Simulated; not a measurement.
# C2H4BClO: single points with varied inputs, part 2 of 2

Gaussian basis; the settings change from run to run.

## (6) LC-wPBE/cc-pVDZ

The input, in.yaml:

```yaml
crystal:
  periodic: [false, false, false]
  atoms:
    - {symbol: B, position_ang: [0.896328, 0.720838, -0.721652]}
    - {symbol: C, position_ang: [0.577765, -0.442073, 0.314902]}
    - {symbol: O, position_ang: [1.332871, -1.189081, 0.879277]}
    - {symbol: C, position_ang: [-0.932660, -0.500198, 0.524551]}
    - {symbol: Cl, position_ang: [-1.464044, 0.832198, -0.565054]}
    - {symbol: H, position_ang: [1.233123, 1.789905, -0.309633]}
    - {symbol: H, position_ang: [1.065531, 0.443584, -1.870850]}
    - {symbol: H, position_ang: [-1.381811, -1.433636, 0.187433]}
    - {symbol: H, position_ang: [-1.238703, -0.267638, 1.543827]}
basis:
  gaussian: {orbitals: cc-pVDZ}
hamiltonian: {xc: {name: LC-wPBE}}
output: {forces: true}
```

On the command line:

```bash
$ dft run in.yaml --threads 2 --pin off --events-out ev --progress --plain --max-ram 4352MiB
```

The program printed:

```text
Functional definition: LC-wPBE
  name "LC-wPBE"
  cite "Vydrov & Scuseria, J. Chem. Phys. 125, 234109 (2006) doi:10.1063/1.2409292"
  cite "Heyd & Scuseria, J. Chem. Phys. 120, 7274 (2004) doi:10.1063/1.1668634"
  cite "Ernzerhof & Perdew, J. Chem. Phys. 109, 3313 (1998) doi:10.1063/1.476928"
  cite "Perdew, Burke & Ernzerhof, Phys. Rev. Lett. 77, 3865 (1996) doi:10.1103/PhysRevLett.77.3865"
  parent pbe
  parameter omega = 0.4/bohr
  exchange = pbe_x_sr(omega) + exact_x_lr(omega)
  correlation = pbe_c
1145 factors; their error is unknown
340 factors; integrals over basis functions are off by at most 2.6e-5 eV
mean field evaluation 1: about -17374.3754 eV, gradient 3.9e1 eV
mean field evaluation 2: about -17372.8410 eV, gradient 5.3e1 eV
mean field evaluation 4: about -17377.5524 eV, gradient 1.8e0 eV
mean field evaluation 8: about -17377.5735 eV, gradient 6.3e-2 eV
mean field evaluation 16: about -17377.5039 eV, gradient 8.8e-5 eV
mean field -17377.50388784 eV, -638.6114889828 hartree, gradient 8.9e-5 eV, S^2 0.000000; 0 other end points of the search recorded, 0 dependent functions left out
the calculation of the forces begins
reference -17377.50388784 eV, -638.6114889830 hartree; 23, 23 occupied and 71, 71 virtual orbitals, 1145 factors
Total energy: -17377.50388784 eV, -638.6114889830 hartree
Atom 0 at     0.896328     0.720838    -0.721652 Å, force     0.016716    -0.021717     0.016659 eV/Å
Atom 1 at     0.577765    -0.442073     0.314902 Å, force    -0.146836    -0.001825     0.016893 eV/Å
Atom 2 at     1.332871    -1.189081     0.879277 Å, force     0.197955    -0.167994     0.123811 eV/Å
Atom 3 at    -0.932660    -0.500198     0.524551 Å, force     0.075013     0.321909    -0.284681 eV/Å
Atom 4 at    -1.464044     0.832198    -0.565054 Å, force    -0.060144    -0.096560     0.089268 eV/Å
Atom 5 at     1.233123     1.789905    -0.309633 Å, force     0.059924     0.208144     0.092197 eV/Å
Atom 6 at     1.065531     0.443584    -1.870850 Å, force     0.026120    -0.064819    -0.224564 eV/Å
Atom 7 at    -1.381811    -1.433636     0.187433 Å, force    -0.101150    -0.225074    -0.073440 eV/Å
Atom 8 at    -1.238703    -0.267638     1.543827 Å, force    -0.067599     0.047936     0.243855 eV/Å
Dipole moment:    -0.493454     0.024931     0.030246 e Å
```

Wall time 1.6 s (2 threads of Arm Neoverse V2, shared host).

Largest force 0.436 eV/Å, dipole 2.38 D.

## (7) LC-wPBE/def2-mTZVP

Options: high accuracy.

Changes to in.yaml since step 6:

```diff
@@ -13,4 +13,4 @@
 basis:
-  gaussian: {orbitals: cc-pVDZ}
+  gaussian: {orbitals: def2-mTZVP}
 hamiltonian: {xc: {name: LC-wPBE}}
-output: {forces: true}
+accuracy: high
```

Same command.

The program printed:

```text
Functional definition: LC-wPBE
  name "LC-wPBE"
  cite "Vydrov & Scuseria, J. Chem. Phys. 125, 234109 (2006) doi:10.1063/1.2409292"
  cite "Heyd & Scuseria, J. Chem. Phys. 120, 7274 (2004) doi:10.1063/1.1668634"
  cite "Ernzerhof & Perdew, J. Chem. Phys. 109, 3313 (1998) doi:10.1063/1.476928"
  cite "Perdew, Burke & Ernzerhof, Phys. Rev. Lett. 77, 3865 (1996) doi:10.1103/PhysRevLett.77.3865"
  parent pbe
  parameter omega = 0.4/bohr
  exchange = pbe_x_sr(omega) + exact_x_lr(omega)
  correlation = pbe_c
2384 factors; integrals over basis functions are off by at most 3.9e-9 eV
619 factors; integrals over basis functions are off by at most 2.4e-9 eV
mean field evaluation 1: about -17375.2620 eV, gradient 4.4e1 eV
mean field evaluation 2: about -17373.8359 eV, gradient 5.7e1 eV
mean field evaluation 4: about -17378.9567 eV, gradient 2.5e0 eV
mean field evaluation 8: about -17378.9746 eV, gradient 1.7e-1 eV
mean field evaluation 16: about -17378.9749 eV, gradient 1.7e-4 eV
mean field -17378.97485206 eV, -638.6655459210 hartree, gradient 6.3e-8 eV, S^2 0.000000; 0 other end points of the search recorded, 0 dependent functions left out
reference -17378.97485206 eV, -638.6655459210 hartree; 23, 23 occupied and 92, 92 virtual orbitals, 2384 factors
Total energy: -17378.97485206 eV, -638.6655459210 hartree
```

Wall time 5.5 s (2 threads of Arm Neoverse V2, shared host); peak memory 0.41 GiB.

## (8) SPW92/def2-TZVPP

Options: a point charge of 2.00 e beside it.

Changes to in.yaml since step 7:

```diff
@@ -13,4 +13,3 @@
 basis:
-  gaussian: {orbitals: def2-mTZVP}
-hamiltonian: {xc: {name: LC-wPBE}}
-accuracy: high
+  gaussian: {orbitals: def2-TZVPP, point_charges: [{charge: 2.00, position_ang: [5.314, 0.685, 0.071]}]}
+hamiltonian: {xc: {name: SPW92}}
```

Launched as before.

The program printed:

```text
Functional definition: SPW92
  name "SPW92"
  cite "Dirac, Proc. Camb. Phil. Soc. 26, 376 (1930) doi:10.1017/S0305004100016108"
  cite "Slater, Phys. Rev. 81, 385 (1951) doi:10.1103/PhysRev.81.385"
  cite "Perdew & Wang, Phys. Rev. B 45, 13244 (1992) doi:10.1103/PhysRevB.45.13244"
  exchange = slater_x
  correlation = pw_c
1210 factors; their error is unknown
mean field evaluation 1: about -17286.4819 eV, gradient 8.4e1 eV
mean field evaluation 2: about -17201.9249 eV, gradient 1.9e2 eV
mean field evaluation 4: about -17301.5732 eV, gradient 4.1e1 eV
mean field evaluation 8: about -17304.4961 eV, gradient 3.4e-1 eV
mean field evaluation 16: about -17304.4710 eV, gradient 2.8e-4 eV
mean field -17304.47104643 eV, -635.9275815644 hartree, gradient 7.2e-5 eV, S^2 0.000000; 0 other end points of the search recorded, 0 dependent functions left out
reference -17304.47108585 eV, -635.9275830132 hartree; 23, 23 occupied and 199, 199 virtual orbitals, 1210 factors
Total energy: -17304.47108585 eV, -635.9275830132 hartree
```

It took 1.4 s on 2 threads of Arm Neoverse V2, shared host; peak memory 0.25 GiB.

## (9) rPW86-PBE/cc-pVDZ

Set apart from the defaults: D3(BJ) dispersion.

Changes to in.yaml since step 8:

```diff
@@ -13,3 +13,4 @@
 basis:
-  gaussian: {orbitals: def2-TZVPP, point_charges: [{charge: 2.00, position_ang: [5.314, 0.685, 0.071]}]}
-hamiltonian: {xc: {name: SPW92}}
+  gaussian: {orbitals: cc-pVDZ}
+hamiltonian: {xc: {name: rPW86-PBE}, dispersion: d3bj}
+output: {forces: true}
```

Launched as before.

The program printed:

```text
Functional definition: rPW86-PBE
  name "rPW86-PBE"
  cite "Murray, Lee & Langreth, J. Chem. Theory Comput. 5, 2754 (2009) doi:10.1021/ct900365q"
  cite "Perdew, Burke & Ernzerhof, Phys. Rev. Lett. 77, 3865 (1996) doi:10.1103/PhysRevLett.77.3865"
  parent pbe
  exchange = rpw86_x
  correlation = pbe_c
1145 factors; their error is unknown
mean field evaluation 1: about -17397.1324 eV, gradient 5.5e1 eV
mean field evaluation 2: about -17358.9583 eV, gradient 1.3e2 eV
mean field evaluation 4: about -17404.6223 eV, gradient 1.1e1 eV
mean field evaluation 8: about -17404.9073 eV, gradient 1.6e-1 eV
mean field evaluation 16: about -17404.8435 eV, gradient 1.5e-3 eV
mean field -17404.84354178 eV, -639.6162027336 hartree, gradient 4.9e-5 eV, S^2 0.000000; 0 other end points of the search recorded, 0 dependent functions left out
the calculation of the forces begins
reference -17404.84363061 eV, -639.6162059980 hartree; 23, 23 occupied and 71, 71 virtual orbitals, 1145 factors
Total energy: -17405.04586588 eV, -639.6236380071 hartree
Atom 0 at     0.896328     0.720838    -0.721652 Å, force     0.027365    -0.075069     0.061862 eV/Å
Atom 1 at     0.577765    -0.442073     0.314902 Å, force    -0.565215     0.911132    -0.726370 eV/Å
Atom 2 at     1.332871    -1.189081     0.879277 Å, force     1.217201    -1.138830     0.853293 eV/Å
Atom 3 at    -0.932660    -0.500198     0.524551 Å, force     0.048064    -0.241799     0.203279 eV/Å
Atom 4 at    -1.464044     0.832198    -0.565054 Å, force    -0.537850     0.669412    -0.518843 eV/Å
Atom 5 at     1.233123     1.789905    -0.309633 Å, force     0.143083     0.322819     0.103206 eV/Å
Atom 6 at     1.065531     0.443584    -1.870850 Å, force     0.094695    -0.066962    -0.349028 eV/Å
Atom 7 at    -1.381811    -1.433636     0.187433 Å, force    -0.246370    -0.456728    -0.123456 eV/Å
Atom 8 at    -1.238703    -0.267638     1.543827 Å, force    -0.180972     0.076025     0.496057 eV/Å
Dipole moment:    -0.486684     0.010912     0.041693 e Å
```

It took 3.4 s on 2 threads of Arm Neoverse V2, shared host.

Largest force 1.873 eV/Å, dipole 2.35 D.

## (10) SVWN5/cc-pVTZ

Options: atoms shaken by 0.03 Å.

The input, in.yaml:

```yaml
crystal:
  periodic: [false, false, false]
  atoms:
    - {symbol: B, position_ang: [0.911543, 0.668524, -0.706815]}
    - {symbol: C, position_ang: [0.562964, -0.428694, 0.311043]}
    - {symbol: O, position_ang: [1.302172, -1.232664, 0.827478]}
    - {symbol: C, position_ang: [-0.919222, -0.523087, 0.528025]}
    - {symbol: Cl, position_ang: [-1.439249, 0.800729, -0.602112]}
    - {symbol: H, position_ang: [1.229374, 1.795224, -0.333804]}
    - {symbol: H, position_ang: [1.025988, 0.440735, -1.837532]}
    - {symbol: H, position_ang: [-1.374831, -1.446105, 0.220581]}
    - {symbol: H, position_ang: [-1.215113, -0.305141, 1.557174]}
basis:
  gaussian: {orbitals: cc-pVTZ}
hamiltonian: {xc: {name: SVWN5}}
```

The command is unchanged.

The program printed:

```text
Functional definition: SVWN5
  name "SVWN5"
  cite "Dirac, Proc. Camb. Phil. Soc. 26, 376 (1930) doi:10.1017/S0305004100016108"
  cite "Slater, Phys. Rev. 81, 385 (1951) doi:10.1103/PhysRev.81.385"
  cite "Vosko, Wilk & Nusair, Can. J. Phys. 58, 1200 (1980) doi:10.1139/p80-159"
  exchange = slater_x
  correlation = vwn5_c
1220 factors; their error is unknown
mean field evaluation 1: about -17292.9151 eV, gradient 6.9e1 eV
mean field evaluation 2: about -17242.8260 eV, gradient 1.5e2 eV
mean field evaluation 4: about -17303.4473 eV, gradient 1.7e1 eV
mean field evaluation 8: about -17303.9907 eV, gradient 2.6e-1 eV
mean field evaluation 16: about -17303.9605 eV, gradient 2.6e-4 eV
mean field -17303.96049514 eV, -635.9088191507 hartree, gradient 8.4e-5 eV, S^2 0.000000; 0 other end points of the search recorded, 0 dependent functions left out
reference -17303.96052839 eV, -635.9088203726 hartree; 23, 23 occupied and 187, 187 virtual orbitals, 1220 factors
Total energy: -17303.96052839 eV, -635.9088203726 hartree
```

Wall time 1.3 s (2 threads of Arm Neoverse V2, shared host).

## (11) All runs side by side

| level | charge | multiplicity | geometry | functions | energy (eV) | time |
| --- | --- | --- | --- | --- | --- | --- |
| rPW86-PBE/aug-cc-pVDZ | 1 | 2 | relaxed, point charge | 155 | -17394.511 | 16 s |
| wB97M-V/cc-pVTZ-DK | 0 | 1 | relaxed | 210 | -17424.451 | 12 s |
| r2SCAN/cc-pVTZ | 0 | 1 | relaxed | 210 | -17382.685 | 5.5 s |
| B2GP-PLYP/def2-SVPD | 0 | 1 | relaxed | 142 | -17365.515 | 4.1 s |
| LC-wPBE/cc-pVDZ | 0 | 1 | relaxed | 94 | -17377.504 | 1.6 s |
| LC-wPBE/def2-mTZVP | 0 | 1 | relaxed | 115 | -17378.975 | 5.5 s |
| SPW92/def2-TZVPP | 0 | 1 | relaxed, point charge | 222 | -17304.471 | 1.4 s |
| rPW86-PBE/cc-pVDZ | 0 | 1 | relaxed | 94 | -17405.046 | 3.4 s |
| SVWN5/cc-pVTZ | 0 | 1 | shaken | 210 | -17303.961 | 1.3 s |

## (12) Results

What follows sums up all 2 parts.

| quantity | value |
| --- | --- |
| runs | 9 |
| quickest | SVWN5/cc-pVTZ, 1.3 s |
| slowest | rPW86-PBE/aug-cc-pVDZ, 16 s |
| spread of total energies, same state and geometry | 58.9 eV |
| dipole, same state and geometry | 2.35 to 2.57 D |

In words: rPW86-PBE/aug-cc-pVDZ took 12 times as long as SVWN5/cc-pVTZ. The jobs differ in tasks and options as well as level. Some of these runs are scalar-relativistic and others not, which shifts the totals of all-electron atoms past neon by eV; core potentials, where a basis has them, take the core out of the total altogether. At the PBE0-D4/def2-TZVP geometry and in the same state, runs without warnings or point charges leave forces up to 1.87 eV/Å (rPW86-PBE/cc-pVDZ). At that geometry and state the dipole changes by 9 % between the lowest and highest value.
